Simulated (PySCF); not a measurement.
# BeH2 (beryllium dihydride): BHLYP/aug-cc-pVTZ

Aim: the energy change on altering one bond length of BeH2 (beryllium dihydride) at BHLYP/aug-cc-pVTZ, from 2 runs. The job is set up through a Python script.

The calculation is run with PySCF 2.14.0.

3 further runs of the same task are left out: 3 set aside as unsound or not needed. Runs told in other sessions of the task aren't counted.

### 1 The structure to begin with

BeH2: 3 atoms, total charge 0, spin state singlet. SMILES: `[BeH2]`. The shape comes from GFN2-xTB, which is rough for such elements, and wasn't checked as a minimum.

Bond lengths: Be1–H2 1.279 Å, Be1–H3 1.280 Å. Angles: H2–Be1–H3 179.9°.

### 2 The energy at BHLYP/aug-cc-pVTZ

The input, calc.py:

```python
from pyscf import gto, dft

mol = gto.M(
    atom='Be 0.000610 -0.000320 0.000290; H 0.710620 0.942160 0.493580; H -0.711220 -0.941840 -0.493870',
    basis='aug-cc-pvtz',
    spin=0,
    max_memory=1860,
    verbose=4,
)

ks = dft.RKS(mol, xc='bhandhlyp')
ks.conv_tol = 1e-10
ks.grids.level = 5
ks.kernel()
if not ks.converged:
    ks = ks.newton().run(ks.mo_coeff, ks.mo_occ)

e_final = ks.e_tot
print('E(%s) = %.9f' % ('BHLYP', e_final))
```

Started as:

```console
$ OMP_NUM_THREADS=1 python calc.py
```

The program printed:

```text
PySCF version 2.14.0

[INPUT] num. atoms = 3
[INPUT] num. electrons = 6
[INPUT] charge = 0
[INPUT] spin (= nelec alpha-beta = 2S) = 0
[INPUT] symmetry False subgroup None
[INPUT] Mole.unit = angstrom
[INPUT] Symbol           X                Y                Z      unit          X                Y                Z       unit  Magmom
[INPUT]  1 Be     0.000610000000  -0.000320000000   0.000290000000 AA    0.001152732936  -0.000604712360   0.000548020576 Bohr   0.0
[INPUT]  2 H      0.710620000000   0.942160000000   0.493580000000 AA    1.342877178638   1.780424365520   0.932731020563 Bohr   0.0
[INPUT]  3 H     -0.711220000000  -0.941840000000  -0.493870000000 AA   -1.344011014313  -1.779819653160  -0.933279041139 Bohr   0.0

nuclear repulsion = 3.51606754795353
number of shells = 31
number of NR pGTOs = 109
number of NR cGTOs = 92
basis = aug-cc-pvtz
ecp = {}

******** <class 'pyscf.dft.rks.RKS'> ********
method = RKS
initial guess = minao
damping factor = 0
level_shift factor = 0
DIIS = <class 'pyscf.scf.diis.CDIIS'>
diis_start_cycle = 1
diis_space = 8
diis_damp = 0
SCF conv_tol = 1e-10
SCF conv_tol_grad = None
SCF max_cycles = 50
direct_scf = True
direct_scf_tol = 1e-13
XC library pyscf.dft.libxc version 7.0.0
    S. Lehtola, C. Steigemann, M. J.T. Oliveira, and M. A.L. Marques.,  SoftwareX 7, 1–5 (2018)
XC functionals = bhandhlyp
    Defined through Gaussian implementation.
radial grids:
    Treutler-Ahlrichs [JCP 102, 346 (1995); DOI:10.1063/1.469408] (M4) radial grids

becke partition: Becke, JCP 88, 2547 (1988); DOI:10.1063/1.454033
pruning grids: <function nwchem_prune>
grids dens level: 5
symmetrized grids: False
atomic radii adjust function: <function treutler_atomic_radii_adjust>
small_rho_cutoff = 0
Set gradient conv threshold to 1e-05
Initial guess from minao.
tot grids = 89200
init E= -15.7285725385542
  HOMO = -0.359646145233533  LUMO = -0.0314722171351174  gap/eV = 8.93007
cycle= 1 E= -15.9009814732481  delta_E= -0.172  |g|= 0.103  |ddm|= 0.851
  HOMO = -0.372149849600325  LUMO = -0.00694660816959947  gap/eV = 9.93769
cycle= 2 E= -15.9059764101527  delta_E= -0.00499  |g|= 0.014  |ddm|= 0.18
  HOMO = -0.379081112697898  LUMO = -0.00708886308357696  gap/eV = 10.12242
cycle= 3 E= -15.9061332697949  delta_E= -0.000157  |g|= 0.00221  |ddm|= 0.026
  HOMO = -0.378552527824198  LUMO = -0.00712146900638296  gap/eV = 10.10715
cycle= 4 E= -15.906135820912  delta_E= -2.55e-06  |g|= 0.000104  |ddm|= 0.00449
  HOMO = -0.378510497192465  LUMO = -0.00710018225437605  gap/eV = 10.10659
cycle= 5 E= -15.9061358262785  delta_E= -5.37e-09  |g|= 1.2e-05  |ddm|= 0.000382
  HOMO = -0.378521486791762  LUMO = -0.00710473748021604  gap/eV = 10.10676
cycle= 6 E= -15.9061358263558  delta_E= -7.73e-11  |g|= 5.78e-07  |ddm|= 7.06e-05
  HOMO = -0.378521394135781  LUMO = -0.00710466044103588  gap/eV = 10.10676
Extra cycle  E= -15.9061358263561  delta_E= -2.63e-13  |g|= 1.03e-07  |ddm|= 4.07e-06
converged SCF energy = -15.9061358263561
E(BHLYP) = -15.906135826
```

Wall time 3.9 s (1 thread of Arm Neoverse V1, shared host); peak memory 0.42 GiB.

### 3 The distorted shape

The input, start.xyz:

```xyz
3

Be    -0.851405    -1.131300    -0.591660
H      0.710620     0.942160     0.493580
H     -1.563235    -2.072820    -1.085820
```

The input, calc.py:

```python
from pyscf import gto, dft

molecule = gto.M(
    atom='start.xyz',
    spin=0,
    charge=0,
    verbose=3,
    basis='aug-cc-pvtz',
    max_memory=1860,
)

calc0 = dft.RKS(molecule)
calc0.xc = 'bhandhlyp'
calc0.conv_tol = 1e-10
calc0.grids.level = 5
calc0.kernel()
if not calc0.converged:
    calc0 = calc0.newton().run(calc0.mo_coeff, calc0.mo_occ)

e_tot = calc0.e_tot
print('E(%s) = %.9f' % ('BHLYP', e_tot))
```

Started as:

```console
$ OMP_NUM_THREADS=1 python calc.py
```

The program printed:

```text
converged SCF energy = -15.7621721368377
E(BHLYP) = -15.762172137
```

Run time: 4.8 s. Hardware: 1 thread of Arm Neoverse V1, shared host; peak memory 0.42 GiB.

### 4 Summary of results

Level: BHLYP/aug-cc-pVTZ.

```
                                                          quantity         value
                                         first shape: total energy  -15.90614 Eh
                                        first shape: dipole moment        0.00 D
                                          first shape: HOMO energy     -10.30 eV
                                          first shape: LUMO energy      -0.19 eV
                                        first shape: HOMO–LUMO gap      10.11 eV
                                     distorted shape: total energy  -15.76217 Eh
                                    distorted shape: dipole moment        2.96 D
                                      distorted shape: HOMO energy      -7.26 eV
                                      distorted shape: LUMO energy      -1.81 eV
                                    distorted shape: HOMO–LUMO gap       5.46 eV
energy change with the Be1–H2 bond stretched from 1.279 to 2.814 Å      3.917 eV
```

In words: With the Be1–H2 bond stretched from 1.279 to 2.814 Å the energy rises by 3.92 eV (378 kJ/mol). The first shape isn't relaxed at this level, so the change isn't measured from a minimum. A restricted reference can't describe the breaking bond well at this length. Mulliken charges (distorted shape) run from -0.28 on H2 to +0.22 on H3; in a basis this large or diffuse they mean little.
